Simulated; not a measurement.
# ScSn3S6: one candidate of a structure search, part 3 of 4

The task: take a trial cell of ScSn3S6 to zero force and stress.

DFT PBE, scalar-relativistic, plane waves, PAW.

**4. Spin check on a coarse mesh**

input.yaml

```yaml
crystal:
  lattice:
    - [-4.9393655727, 4.9393655727, 4.9393655727]
    - [4.9393655727, -4.9393655727, 4.9393655727]
    - [4.9393655727, 4.9393655727, -4.9393655727]
  atoms:
    - { symbol: Sc, position: [0.0, 0.0, 0.0], spin: 1.0 }
    - { symbol: Sn, position: [0.5, 0.0, 0.5] }
    - { symbol: Sn, position: [0.5, 0.5, 0.0] }
    - { symbol: Sn, position: [0.0, 0.5, 0.5] }
    - { symbol: S, position: [0.5, 0.75, 0.25] }
    - { symbol: S, position: [0.5, 0.25, 0.75] }
    - { symbol: S, position: [0.25, 0.75, 0.5] }
    - { symbol: S, position: [0.75, 0.25, 0.5] }
    - { symbol: S, position: [0.25, 0.5, 0.75] }
    - { symbol: S, position: [0.75, 0.5, 0.25] }
basis:
  ecutwfc: 420
kpoints:
  mp_grid: { grid: [4, 4, 4] }
hamiltonian:
  xc: pbe
scf:
  occupations: { method: gaussian, width: 0.1 }
  lower_state_search: "off"
output:
  forces: true
  stress: true
  eigenvalues: true
  populations: true
magnetization:
  spin_polarized: true
```

Run with:

```bash
$ dft run input.yaml --threads 1 --pin off --max-ram 2560MiB --backend cpu --events-out ev --progress --plain --runs-dir out
```

The program printed (excerpt; [...] marks lines left out):

```text
[...]
SCF converged after 33 iterations
Magnetization: 2.4422 μB (45.7211 up, 43.2789 down)
Absolute magnetization: 2.4464 μB (∫|ρ↑−ρ↓|, with the PAW one-centre terms)
Spin contamination: 0.0978 ħ² per cell (⟨S²⟩ above its minimum at these occupations)
[...]
Free energy (F): -25614.036982 eV
[...]
E sigma→0 (E₀):  -25613.993334 eV
Entropy (-TS):   -0.087295 eV (-8.729 meV/atom)
Fermi energy:    0.894162 eV
[...]
--- Löwdin populations: 10 sites ---
  site symbol       q [e]    m [muB]
     0     Sc     10.2407     2.1692
     1     Sn     13.3125     0.0014
     2     Sn     13.3125     0.0014
     3     Sn     13.3125     0.0014
     4      S      6.3943     0.0432
     5      S      6.3943     0.0432
     6      S      6.3943     0.0432
     7      S      6.3943     0.0432
     8      S      6.3943     0.0432
     9      S      6.3943     0.0432
  spilling = 0.005125 (of n_electrons = 89.000000)
```

It took 91 s on 1 thread of Arm Neoverse V1, shared host; peak memory 0.95 GiB.

By site:

```
atom  moment in the atom's sphere (μB)  Löwdin electrons
 Sc1                              1.92             10.24
 Sn2                              0.00             13.31
 Sn3                              0.00             13.31
 Sn4                              0.00             13.31
  S5                              0.03              6.39
  S6                              0.03              6.39
  S7                              0.03              6.39
  S8                              0.03              6.39
  S9                              0.03              6.39
 S10                              0.03              6.39
```

The Löwdin counts miss 0.46 of the 89 electrons, which the atomic orbitals do not span, so they are no charges.

The same cell is solved with trial moments on Sc. The largest site moment that stays is 1.92 μB and the cell's total 2.44 μB. The workflow keeps spin only above 0.25 μB on a site, so spin is kept from here on.

(Part 3 of 4 ends here.)
